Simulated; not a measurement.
# CaBr: energies, forces and stress near the listed structure

How do energy, forces, pressure and gap of CaBr change under moves of single atoms, distortions that keep the symmetry, other functionals? Each case is one self-consistent run.

Method: DFT PBE, scalar-relativistic, plane waves, PAW.

## Step 1: The structure to begin with

Symmetry: P6_3mc, No. 186, hexagonal system. Conventional cell: a = 4.084 Å, b = 4.084 Å, c = 9.672 Å, α = 90.00°, β = 90.00°, γ = 120.00°. Ca (site symmetry 3m) is surrounded by 4 Br at 2.96 to 3.01 Å. Around Br (site symmetry 3m) lie 4 Ca at 2.96 to 3.01 Å.

Structure file:

```
Ca Br
1.0
     4.08415    0.00000    0.00000
    -2.04207    3.53698    0.00000
     0.00000    0.00000    9.67213
Ca Br
2 2
Direct
  0.33333 0.66667 0.34051
  0.66667 0.33333 0.84051
  0.33333 0.66667 0.03449
  0.66667 0.33333 0.53449
```

The structure comes from the Materials Project (structure only).

## Step 2: A single atom displaced

The change: atom 3 (Br) moved by 0.04 Å.

File input.yaml:

```yaml
crystal:
  lattice:
    - [4.0841480343, 0.0, 0.0]
    - [-2.0420740171, 3.5369759505, 0.0]
    - [0.0, 0.0, 9.672126]
  atoms:
    - { symbol: Ca, position: [0.33333333, 0.66666667, 0.340512] }
    - { symbol: Ca, position: [0.66666667, 0.33333333, 0.840512] }
    - { symbol: Br, position: [0.3351478254, 0.6566722566, 0.0343773728] }
    - { symbol: Br, position: [0.66666667, 0.33333333, 0.534488] }
basis:
  ecutwfc: 420
kpoints:
  mp_grid: { grid: [12, 12, 4] }
hamiltonian:
  xc: pbe
scf:
  occupations: { method: gaussian, width: 0.1 }
output:
  forces: true
  stress: true
  eigenvalues: true
```

Launch:

```sh
$ dft run input.yaml --threads 1 --pin off --max-ram 1331MiB --backend cpu --events-out ev --progress --plain --runs-dir out
```

Standard output:

```text
Warning: RAYON_NUM_THREADS=1 ignored (pool sized by the plan → 1); use --threads N
Engine: dft, aarch64-unknown-linux-gnu
Pseudopotentials: kind: paw
Pseudopotential: Ca, paw, valence charge 10, recommended cutoff 420 eV (normal), Ca.paw
Pseudopotential: Br, paw, valence charge 7, recommended cutoff 420 eV (normal), Br.paw
Functional definition: PBE
  parameter kappa = 0.804
  parameter beta = 0.06672455060314922
  exchange = pbe_x(kappa = kappa, mu = beta*pi^2/3)
  correlation = pbe_c(beta = beta)
Crystal: 4 atoms, lattice volume = 139.719 Å³
Basis set: ecut = 420 eV, 2709 PW (Γ), exchange–correlation on 60×60×144 points (8 copies of the dense FFT grid, shifted against one another)
Bands: 21, of which v1, the nominal top of the filled ones, is band 17 counted from 1 (16 counted from 0)
Symmetry: 1 space group operations
Space group: P1 (ITA 1), of the structure as read, at distance tolerance 5.2e-5 Å
k-points: 292 of 576 (time reversal used)
Non-local potential: Ca, projectors of the file, l = 0: 3, l = 1: 2, l = 2: 2
Non-local potential: Br, projectors of the file, l = 0: 2, l = 1: 2, l = 2: 2
PAW form: soft (Blöchl's): semilocal exchange-correlation on the pseudo side does not see the compensation charge
PAW one-centre angular grid: Ca, 110 points (default); XC on 64 Gauss nodes
PAW one-centre angular grid: Br, 110 points (default); XC on 64 Gauss nodes
Initial density: superposition of atomic densities (neutral atoms: chi_scale 0, normalization atom), corrected by the library's trained network
Initial wavefunctions: pseudopotential atomic-orbital guess
Functional: x = pbe(κ = 0.804, μ = 0.2195149727645171), c = pbe(β = 0.06672455060314922)
SCF iter   1: F=—  HF=-9204.961990 eV  |F-HF|=—  |Δ(HF+E_count)|=         —  Δρ=3.14e-3  dr2=2.43e-2  ethr=1.77e-3  ⟨swp⟩=9.4  Hψ=38699  notcnv=0
preconditioner: auto → Kerker (q_TF=auto, 2.156 Å⁻¹)  [metal: Δε(μ)=0.019 eV  Ē_g=5.688 eV  σ=0.100 eV  W_gap=0.10  n_scr=24 (ndim 8)  ℏωp=11.8 eV  f_vac=0.000  D(μ)=4.72/eV (n_scr^D=36)]
SCF iter   2: F=—  HF=-9204.959491 eV  |F-HF|=—  |Δ(HF+E_count)|=   2.50e-3  Δρ=1.87e-3  dr2=1.04e-2  ethr=7.14e-5  ⟨swp⟩=1.1  Hψ=8524  notcnv=0
SCF iter   3: F=—  HF=-9204.958274 eV  |F-HF|=—  |Δ(HF+E_count)|=   1.22e-3  Δρ=5.04e-4  dr2=8.02e-4  ethr=3.07e-5  ⟨swp⟩=2.0  Hψ=8203  notcnv=0
SCF iter   4: F=—  HF=-9204.958322 eV  |F-HF|=—  |Δ(HF+E_count)|=   4.88e-5  Δρ=1.57e-4  dr2=7.42e-5  ethr=2.36e-6  ⟨swp⟩=2.5  Hψ=10038  notcnv=0
SCF iter   5: F=—  HF=-9204.958310 eV  |F-HF|=—  |Δ(HF+E_count)|=   1.20e-5  Δρ=5.01e-5  dr2=6.60e-6  ethr=2.18e-7  ⟨swp⟩=2.6  Hψ=10089  notcnv=0
SCF iter   6: F=—  HF=-9204.958315 eV  |F-HF|=—  |Δ(HF+E_count)|=   4.53e-6  Δρ=1.73e-5  dr2=8.47e-7  ethr=1.94e-8  ⟨swp⟩=2.1  Hψ=8487  notcnv=0
SCF iter   7: F=—  HF=-9204.958316 eV  |F-HF|=—  |Δ(HF+E_count)|=   6.92e-7  Δρ=6.15e-6  dr2=1.45e-7  ethr=2.49e-9  ⟨swp⟩=2.3  Hψ=9741  notcnv=0
SCF iter   8: F=-9204.958316 eV  HF=-9204.958316 eV  |F-HF|=7.02e-9  |Δ(HF+E_count)|=   5.68e-8  Δρ=2.21e-6  dr2=2.06e-8  ethr=2.94e-10  ⟨swp⟩=7.2  Hψ=26677  notcnv=0
SCF 1 converged in 8 iterations: F = -9204.958316 eV  dr2 = 2.06e-8
SCF converged after 8 iterations
Free energy (F): -9204.958316 eV
Harris-Foulkes:  -9204.958316 eV  (|F-HF|=7.02e-9)
Internal energy: -9204.933714 eV  (E = F + TS)
E sigma→0 (E₀):  -9204.946015 eV
Entropy (-TS):   -0.024602 eV (-6.150 meV/atom)
Fermi energy:    5.874011 eV
--- Per-component energies (eV) ---
  E_band       = -382.722749
  E_kinetic    = 821.715525
  E_local      = -2202.722804  (includes V_loc(G=0)·N_el)
  E_nonlocal   = 268.185117
  E_hartree    = 715.435720
  E_xc         = -802.764610
  E_vxc        = -548.536084  (∫ρ·V_xc dr)
  E_paw        = -6209.928884  (= ΣΔE_a)
  E_vpaw       = -152.238473  (= ΣTr[D̂ρ^β])
  E_aug_tail   = -0.000013  (compensation charges beyond the density's cutoff)
  E_ewald      = -1794.853764
  E_smearing   = -0.024602  (= −TS)
  E_closure    = 0.000000  (closes the sum)
  Σ components = -9204.958316   (vs F -9204.958316, Δ=0.00e0)
--- Forces (eV/Å), atoms counted from 1 ---
  atom   1  Ca     0.00173572    -0.00220160    -0.14156227
  atom   2  Ca     0.02281296    -0.02566227    -0.14545587
  atom   3  Br    -0.02596829     0.02971414     0.14631019
  atom   4  Br     0.00141962    -0.00184990     0.14053201
  max |Σ_I F_I| component: 1.76e-4 eV/Å
--- Stress (GPa, compression-positive) ---
        0.285553      -0.024988      -0.039315
       -0.024988       0.225780       0.042755
       -0.039315       0.042755       1.053867
  P = ⅓ Tr σ = 0.5217 GPa (5.217 kbar)
--- Band table (eV; the first three rows and the last of 292) ---
  k-point 0: bands = ["-36.6733", "-36.6719", "-17.6850", "-17.6594", "-17.6588", "-17.6585", "-17.6568", "-17.6554", "-11.0588", "-10.9473", "-0.3290", "0.3758", "1.6287", "1.6445", "1.7125", "1.7248", "4.1363", "5.8230", "7.7058", "7.7217", "7.8561"]
  k-point 1: bands = ["-36.6733", "-36.6719", "-17.6810", "-17.6615", "-17.6593", "-17.6585", "-17.6581", "-17.6555", "-11.0426", "-10.9638", "-0.2425", "0.2500", "1.6401", "1.6556", "1.7005", "1.7131", "4.3854", "5.5860", "7.6624", "7.7425", "7.7550"]
  k-point 2: bands = ["-36.6733", "-36.6719", "-17.6718", "-17.6706", "-17.6593", "-17.6585", "-17.6583", "-17.6555", "-11.0040", "-11.0028", "-0.0153", "-0.0145", "1.6619", "1.6777", "1.6781", "1.6904", "4.9817", "4.9830", "7.7250", "7.7341", "7.8174"]
  k-point 291: bands = ["-36.6681", "-36.6666", "-17.7395", "-17.7378", "-17.6760", "-17.6732", "-17.6517", "-17.6498", "-10.8152", "-10.8115", "-0.0170", "-0.0053", "0.5338", "0.5359", "1.3282", "1.3391", "5.9384", "5.9524", "6.8644", "6.8880", "8.2572"]
```

Wall time 2.3 min (1 thread of an Arm CPU, shared host); peak memory 0.92 GiB.

Sizes of the forces (eV/Å): Ca1 0.14, Ca2 0.15, Br3 0.15, Br4 0.14.

## Step 3: One atom moved

Against the listed cell: atom 4 (Br) moved by 0.23 Å.

Changes to input.yaml since step 2:

```diff
@@ -8,4 +8,4 @@
     - { symbol: Ca, position: [0.66666667, 0.33333333, 0.840512] }
-    - { symbol: Br, position: [0.3351478254, 0.6566722566, 0.0343773728] }
-    - { symbol: Br, position: [0.66666667, 0.33333333, 0.534488] }
+    - { symbol: Br, position: [0.33333333, 0.66666667, 0.034488] }
+    - { symbol: Br, position: [0.66666667, 0.33333333, 0.5577507242] }
 basis:
```

Launch:

```sh
$ dft run input.yaml --threads 1 --pin off --max-ram 1331MiB --backend cpu --events-out ev --progress --plain --runs-dir out
```

Standard output:

```text
Warning: RAYON_NUM_THREADS=1 ignored (pool sized by the plan → 1); use --threads N
Engine: dft, aarch64-unknown-linux-gnu
Pseudopotentials: kind: paw
Pseudopotential: Ca, paw, valence charge 10, recommended cutoff 420 eV (normal), Ca.paw
Pseudopotential: Br, paw, valence charge 7, recommended cutoff 420 eV (normal), Br.paw
Functional definition: PBE
  parameter kappa = 0.804
  parameter beta = 0.06672455060314922
  exchange = pbe_x(kappa = kappa, mu = beta*pi^2/3)
  correlation = pbe_c(beta = beta)
Crystal: 4 atoms, lattice volume = 139.719 Å³
Basis set: ecut = 420 eV, 2709 PW (Γ), exchange–correlation on 60×60×144 points (8 copies of the dense FFT grid, shifted against one another)
Bands: 21, of which v1, the nominal top of the filled ones, is band 17 counted from 1 (16 counted from 0)
Symmetry: 6 space group operations
Space group: P3m1 (ITA 156), of the structure as read, at distance tolerance 5.2e-5 Å
k-points: 69 of 576 (time reversal used)
Non-local potential: Ca, projectors of the file, l = 0: 3, l = 1: 2, l = 2: 2
Non-local potential: Br, projectors of the file, l = 0: 2, l = 1: 2, l = 2: 2
PAW form: soft (Blöchl's): semilocal exchange-correlation on the pseudo side does not see the compensation charge
PAW one-centre angular grid: Ca, 110 points (default); XC on 64 Gauss nodes
PAW one-centre angular grid: Br, 110 points (default); XC on 64 Gauss nodes
Initial density: superposition of atomic densities (neutral atoms: chi_scale 0, normalization atom), corrected by the library's trained network
Initial wavefunctions: pseudopotential atomic-orbital guess
Functional: x = pbe(κ = 0.804, μ = 0.2195149727645171), c = pbe(β = 0.06672455060314922)
SCF iter   1: F=—  HF=-9204.925380 eV  |F-HF|=—  |Δ(HF+E_count)|=         —  Δρ=3.01e-3  dr2=3.67e-2  ethr=1.77e-3  ⟨swp⟩=9.6  Hψ=9185  notcnv=0
preconditioner: auto → Kerker (q_TF=auto, 2.156 Å⁻¹)  [metal: Δε(μ)=0.020 eV  Ē_g=5.613 eV  σ=0.100 eV  W_gap=0.11  n_scr=24 (ndim 8)  ℏωp=11.8 eV  f_vac=0.000  D(μ)=4.16/eV (n_scr^D=36)]
SCF iter   2: F=—  HF=-9204.922735 eV  |F-HF|=—  |Δ(HF+E_count)|=   2.65e-3  Δρ=1.71e-3  dr2=9.37e-3  ethr=1.08e-4  ⟨swp⟩=1.1  Hψ=2005  notcnv=0
SCF iter   3: F=—  HF=-9204.921902 eV  |F-HF|=—  |Δ(HF+E_count)|=   8.33e-4  Δρ=5.59e-4  dr2=1.16e-3  ethr=2.76e-5  ⟨swp⟩=2.5  Hψ=2229  notcnv=0
SCF iter   4: F=—  HF=-9204.921934 eV  |F-HF|=—  |Δ(HF+E_count)|=   3.18e-5  Δρ=1.98e-4  dr2=1.66e-4  ethr=3.42e-6  ⟨swp⟩=2.1  Hψ=1915  notcnv=0
SCF iter   5: F=—  HF=-9204.921948 eV  |F-HF|=—  |Δ(HF+E_count)|=   1.40e-5  Δρ=5.75e-5  dr2=1.35e-5  ethr=4.88e-7  ⟨swp⟩=2.3  Hψ=1974  notcnv=0
SCF iter   6: F=—  HF=-9204.921938 eV  |F-HF|=—  |Δ(HF+E_count)|=   1.01e-5  Δρ=2.38e-5  dr2=3.17e-6  ethr=3.97e-8  ⟨swp⟩=2.5  Hψ=2347  notcnv=0
SCF iter   7: F=—  HF=-9204.921938 eV  |F-HF|=—  |Δ(HF+E_count)|=   3.51e-7  Δρ=1.03e-5  dr2=1.00e-6  ethr=9.33e-9  ⟨swp⟩=2.6  Hψ=2495  notcnv=0
SCF iter   8: F=—  HF=-9204.921938 eV  |F-HF|=—  |Δ(HF+E_count)|=   1.19e-7  Δρ=4.84e-6  dr2=2.58e-7  ethr=2.95e-9  ⟨swp⟩=2.5  Hψ=2504  notcnv=0
SCF iter   9: F=-9204.921938 eV  HF=-9204.921938 eV  |F-HF|=2.63e-8  |Δ(HF+E_count)|=   4.66e-8  Δρ=2.35e-6  dr2=5.01e-8  ethr=2.94e-10  ⟨swp⟩=6.8  Hψ=6406  notcnv=0
SCF 1 converged in 9 iterations: F = -9204.921938 eV  dr2 = 5.01e-8
SCF converged after 9 iterations
Free energy (F): -9204.921938 eV
Harris-Foulkes:  -9204.921938 eV  (|F-HF|=2.63e-8)
Internal energy: -9204.900961 eV  (E = F + TS)
E sigma→0 (E₀):  -9204.911450 eV
Entropy (-TS):   -0.020977 eV (-5.244 meV/atom)
Fermi energy:    5.829716 eV
--- Per-component energies (eV) ---
  E_band       = -382.375163
  E_kinetic    = 821.743804
  E_local      = -2194.254897  (includes V_loc(G=0)·N_el)
  E_nonlocal   = 268.232936
  E_hartree    = 711.342233
  E_xc         = -802.772923
  E_vxc        = -548.535971  (∫ρ·V_xc dr)
  E_paw        = -6209.925086  (= ΣΔE_a)
  E_vpaw       = -152.244235  (= ΣTr[D̂ρ^β])
  E_aug_tail   = -0.000013  (compensation charges beyond the density's cutoff)
  E_ewald      = -1799.267015
  E_smearing   = -0.020977  (= −TS)
  E_closure    = -0.000000  (closes the sum)
  Σ components = -9204.921938   (vs F -9204.921938, Δ=0.00e0)
--- Forces (eV/Å), atoms counted from 1 ---
  atom   1  Ca    -0.00000000     0.00000000     0.18146832
  atom   2  Ca    -0.00000000    -0.00000000     0.29874472
  atom   3  Br    -0.00000000    -0.00000000     0.04340472
  atom   4  Br     0.00000000     0.00000000    -0.52355912
  max |Σ_I F_I| component: 5.86e-5 eV/Å
--- Stress (GPa, compression-positive) ---
        0.057905       0.000000      -0.000000
        0.000000       0.057905      -0.000000
       -0.000000      -0.000000       1.648137
  P = ⅓ Tr σ = 0.5880 GPa (5.880 kbar)
--- Band table (eV; the first three rows and the last of 69) ---
  k-point 0: bands = ["-36.7514", "-36.6252", "-17.7386", "-17.7205", "-17.7205", "-17.6368", "-17.6328", "-17.6328", "-11.0657", "-10.8463", "-0.3401", "0.4063", "1.6313", "1.6313", "1.9112", "1.9112", "4.0507", "5.5878", "7.6889", "7.6889", "7.8455"]
  k-point 1: bands = ["-36.7514", "-36.6252", "-17.7375", "-17.7205", "-17.7205", "-17.6380", "-17.6328", "-17.6328", "-11.0567", "-10.8556", "-0.2521", "0.2772", "1.6347", "1.6347", "1.9070", "1.9070", "4.2829", "5.4004", "7.7123", "7.7180", "7.7180"]
  k-point 2: bands = ["-36.7514", "-36.6252", "-17.7363", "-17.7205", "-17.7205", "-17.6392", "-17.6328", "-17.6328", "-11.0468", "-10.8659", "-0.0698", "0.0560", "1.6382", "1.6382", "1.9027", "1.9027", "4.7065", "5.0066", "7.7252", "7.7726", "7.7726"]
  k-point 68: bands = ["-36.7458", "-36.6192", "-17.7724", "-17.7667", "-17.7211", "-17.6930", "-17.6820", "-17.6159", "-10.8296", "-10.6518", "0.3463", "0.4169", "0.4243", "0.6510", "0.7391", "0.7490", "6.3792", "6.4419", "6.7743", "6.8619", "8.0581"]
```

It took 36 s on 1 thread of an Arm CPU, shared host; peak memory 0.49 GiB.

Sizes of the forces (eV/Å): Ca1 0.18, Ca2 0.30, Br3 0.04, Br4 0.52.

## Step 4: A change within the space group

The change: strain xx, yy, zz, yz, xz, xy = -1.1, -1.1, +7.9, +0.0, +0.0, +0.0 %; atoms moved by 0.10 Å root mean square, at most 0.10 Å.

File input.yaml:

```yaml
crystal:
  lattice:
    - [4.03905904, 0.0, 0.0]
    - [-2.01952952, 3.497927736, 0.0]
    - [0.0, 0.0, 10.435837069]
  atoms:
    - { symbol: Ca, position: [0.33333333, 0.66666667, 0.3301730114] }
    - { symbol: Ca, position: [0.66666667, 0.33333333, 0.8301730114] }
    - { symbol: Br, position: [0.33333333, 0.66666667, 0.0448269886] }
    - { symbol: Br, position: [0.66666667, 0.33333333, 0.5448269886] }
basis:
  ecutwfc: 420
kpoints:
  mp_grid: { grid: [12, 12, 6] }
hamiltonian:
  xc: pbe
scf:
  occupations: { method: gaussian, width: 0.1 }
output:
  forces: true
  stress: true
  eigenvalues: true
```

Launch:

```sh
$ dft run input.yaml --threads 1 --pin off --max-ram 1331MiB --backend cpu --events-out ev --progress --plain --runs-dir out
```

Standard output:

```text
Warning: RAYON_NUM_THREADS=1 ignored (pool sized by the plan → 1); use --threads N
Engine: dft, aarch64-unknown-linux-gnu
Pseudopotentials: kind: paw
Pseudopotential: Ca, paw, valence charge 10, recommended cutoff 420 eV (normal), Ca.paw
Pseudopotential: Br, paw, valence charge 7, recommended cutoff 420 eV (normal), Br.paw
Functional definition: PBE
  parameter kappa = 0.804
  parameter beta = 0.06672455060314922
  exchange = pbe_x(kappa = kappa, mu = beta*pi^2/3)
  correlation = pbe_c(beta = beta)
Crystal: 4 atoms, lattice volume = 147.441 Å³
Basis set: ecut = 420 eV, 2879 PW (Γ), exchange–correlation on 54×54×144 points (8 copies of the dense FFT grid, shifted against one another)
Bands: 21, of which v1, the nominal top of the filled ones, is band 17 counted from 1 (16 counted from 0)
Symmetry: 12 space group operations
Space group: P63mc (ITA 186), of the structure as read, at distance tolerance 5.3e-5 Å
k-points: 76 of 864 (time reversal used)
Non-local potential: Ca, projectors of the file, l = 0: 3, l = 1: 2, l = 2: 2
Non-local potential: Br, projectors of the file, l = 0: 2, l = 1: 2, l = 2: 2
PAW form: soft (Blöchl's): semilocal exchange-correlation on the pseudo side does not see the compensation charge
PAW one-centre angular grid: Ca, 110 points (default); XC on 64 Gauss nodes
PAW one-centre angular grid: Br, 110 points (default); XC on 64 Gauss nodes
Initial density: superposition of atomic densities (neutral atoms: chi_scale 0, normalization atom), corrected by the library's trained network
Initial wavefunctions: pseudopotential atomic-orbital guess
Functional: x = pbe(κ = 0.804, μ = 0.2195149727645171), c = pbe(β = 0.06672455060314922)
SCF iter   1: F=—  HF=-9204.817163 eV  |F-HF|=—  |Δ(HF+E_count)|=         —  Δρ=2.34e-3  dr2=1.10e-2  ethr=1.77e-3  ⟨swp⟩=9.1  Hψ=9908  notcnv=0
preconditioner: auto → Kerker (q_TF=auto, 2.136 Å⁻¹)  [metal: Δε(μ)=0.012 eV  Ē_g=5.038 eV  σ=0.100 eV  W_gap=0.07  n_scr=24 (ndim 8)  ℏωp=11.4 eV  f_vac=0.000  D(μ)=3.99/eV (n_scr^D=36)]
SCF iter   2: F=—  HF=-9204.816415 eV  |F-HF|=—  |Δ(HF+E_count)|=   7.49e-4  Δρ=1.31e-3  dr2=4.14e-3  ethr=3.24e-5  ⟨swp⟩=2.7  Hψ=2952  notcnv=0
SCF iter   3: F=—  HF=-9204.816256 eV  |F-HF|=—  |Δ(HF+E_count)|=   1.58e-4  Δρ=3.42e-4  dr2=4.16e-4  ethr=1.22e-5  ⟨swp⟩=2.3  Hψ=2481  notcnv=0
SCF iter   4: F=—  HF=-9204.816306 eV  |F-HF|=—  |Δ(HF+E_count)|=   4.92e-5  Δρ=1.14e-4  dr2=3.85e-5  ethr=1.22e-6  ⟨swp⟩=2.7  Hψ=2482  notcnv=0
SCF iter   5: F=—  HF=-9204.816266 eV  |F-HF|=—  |Δ(HF+E_count)|=   3.99e-5  Δρ=3.28e-5  dr2=2.60e-6  ethr=1.13e-7  ⟨swp⟩=2.5  Hψ=2528  notcnv=0
SCF iter   6: F=—  HF=-9204.816267 eV  |F-HF|=—  |Δ(HF+E_count)|=   1.40e-6  Δρ=1.07e-5  dr2=2.95e-7  ethr=7.64e-9  ⟨swp⟩=2.6  Hψ=2627  notcnv=0
SCF iter   7: F=-9204.816267 eV  HF=-9204.816267 eV  |F-HF|=2.90e-8  |Δ(HF+E_count)|=   2.31e-7  Δρ=4.03e-6  dr2=5.12e-8  ethr=2.94e-10  ⟨swp⟩=8.1  Hψ=8129  notcnv=0
SCF 1 converged in 7 iterations: F = -9204.816267 eV  dr2 = 5.12e-8
SCF converged after 7 iterations
Free energy (F): -9204.816267 eV
Harris-Foulkes:  -9204.816267 eV  (|F-HF|=2.90e-8)
Internal energy: -9204.796095 eV  (E = F + TS)
E sigma→0 (E₀):  -9204.806181 eV
Entropy (-TS):   -0.020172 eV (-5.043 meV/atom)
Fermi energy:    5.083786 eV
--- Per-component energies (eV) ---
  E_band       = -397.323800
  E_kinetic    = 817.808939
  E_local      = -2202.085819  (includes V_loc(G=0)·N_el)
  E_nonlocal   = 267.586543
  E_hartree    = 709.004652
  E_xc         = -801.278178
  E_vxc        = -546.542846  (∫ρ·V_xc dr)
  E_paw        = -6209.753779  (= ΣΔE_a)
  E_vpaw       = -152.103747  (= ΣTr[D̂ρ^β])
  E_aug_tail   = -0.000012  (compensation charges beyond the density's cutoff)
  E_ewald      = -1786.078441
  E_smearing   = -0.020172  (= −TS)
  E_closure    = -0.000000  (closes the sum)
  Σ components = -9204.816267   (vs F -9204.816267, Δ=0.00e0)
--- Forces (eV/Å), atoms counted from 1 ---
  atom   1  Ca    -0.00000000    -0.00000000     0.32287871
  atom   2  Ca    -0.00000000     0.00000000     0.32287871
  atom   3  Br     0.00000000     0.00000000    -0.32297519
  atom   4  Br     0.00000000    -0.00000000    -0.32297519
  max |Σ_I F_I| component: 1.93e-4 eV/Å
--- Stress (GPa, compression-positive) ---
       -0.206012       0.000000      -0.000000
        0.000000      -0.206012       0.000000
       -0.000000       0.000000      -3.740434
  P = ⅓ Tr σ = -1.3842 GPa (-13.842 kbar)
--- Band table (eV; the first three rows and the last of 76) ---
  k-point 0: bands = ["-37.5183", "-37.5182", "-18.4912", "-18.4912", "-18.4910", "-18.4910", "-18.4616", "-18.4492", "-11.0436", "-10.9719", "-0.5159", "0.2056", "1.8671", "1.8671", "1.9304", "1.9304", "3.1622", "4.5982", "7.0395", "7.0395", "7.0967"]
  k-point 1: bands = ["-37.5183", "-37.5182", "-18.4912", "-18.4912", "-18.4910", "-18.4910", "-18.4608", "-18.4500", "-11.0388", "-10.9768", "-0.4772", "0.1425", "1.8712", "1.8712", "1.9260", "1.9260", "3.2664", "4.5060", "7.0449", "7.0449", "7.0951"]
  k-point 2: bands = ["-37.5183", "-37.5182", "-18.4911", "-18.4911", "-18.4910", "-18.4910", "-18.4585", "-18.4523", "-11.0258", "-10.9900", "-0.3666", "-0.0143", "1.8826", "1.8826", "1.9142", "1.9142", "3.5404", "4.2514", "7.0587", "7.0587", "7.0886"]
  k-point 75: bands = ["-37.5118", "-37.5118", "-18.5455", "-18.5455", "-18.5421", "-18.5421", "-18.4402", "-18.4402", "-10.7625", "-10.7625", "0.3708", "0.3708", "0.5507", "0.5507", "0.6363", "0.6363", "5.7466", "5.7466", "6.0638", "6.0638", "7.3482"]
```

Run time: 36 s. Hardware: 1 thread of an Arm CPU, shared host; peak memory 0.51 GiB.

(Part 1 of 2 ends here.)
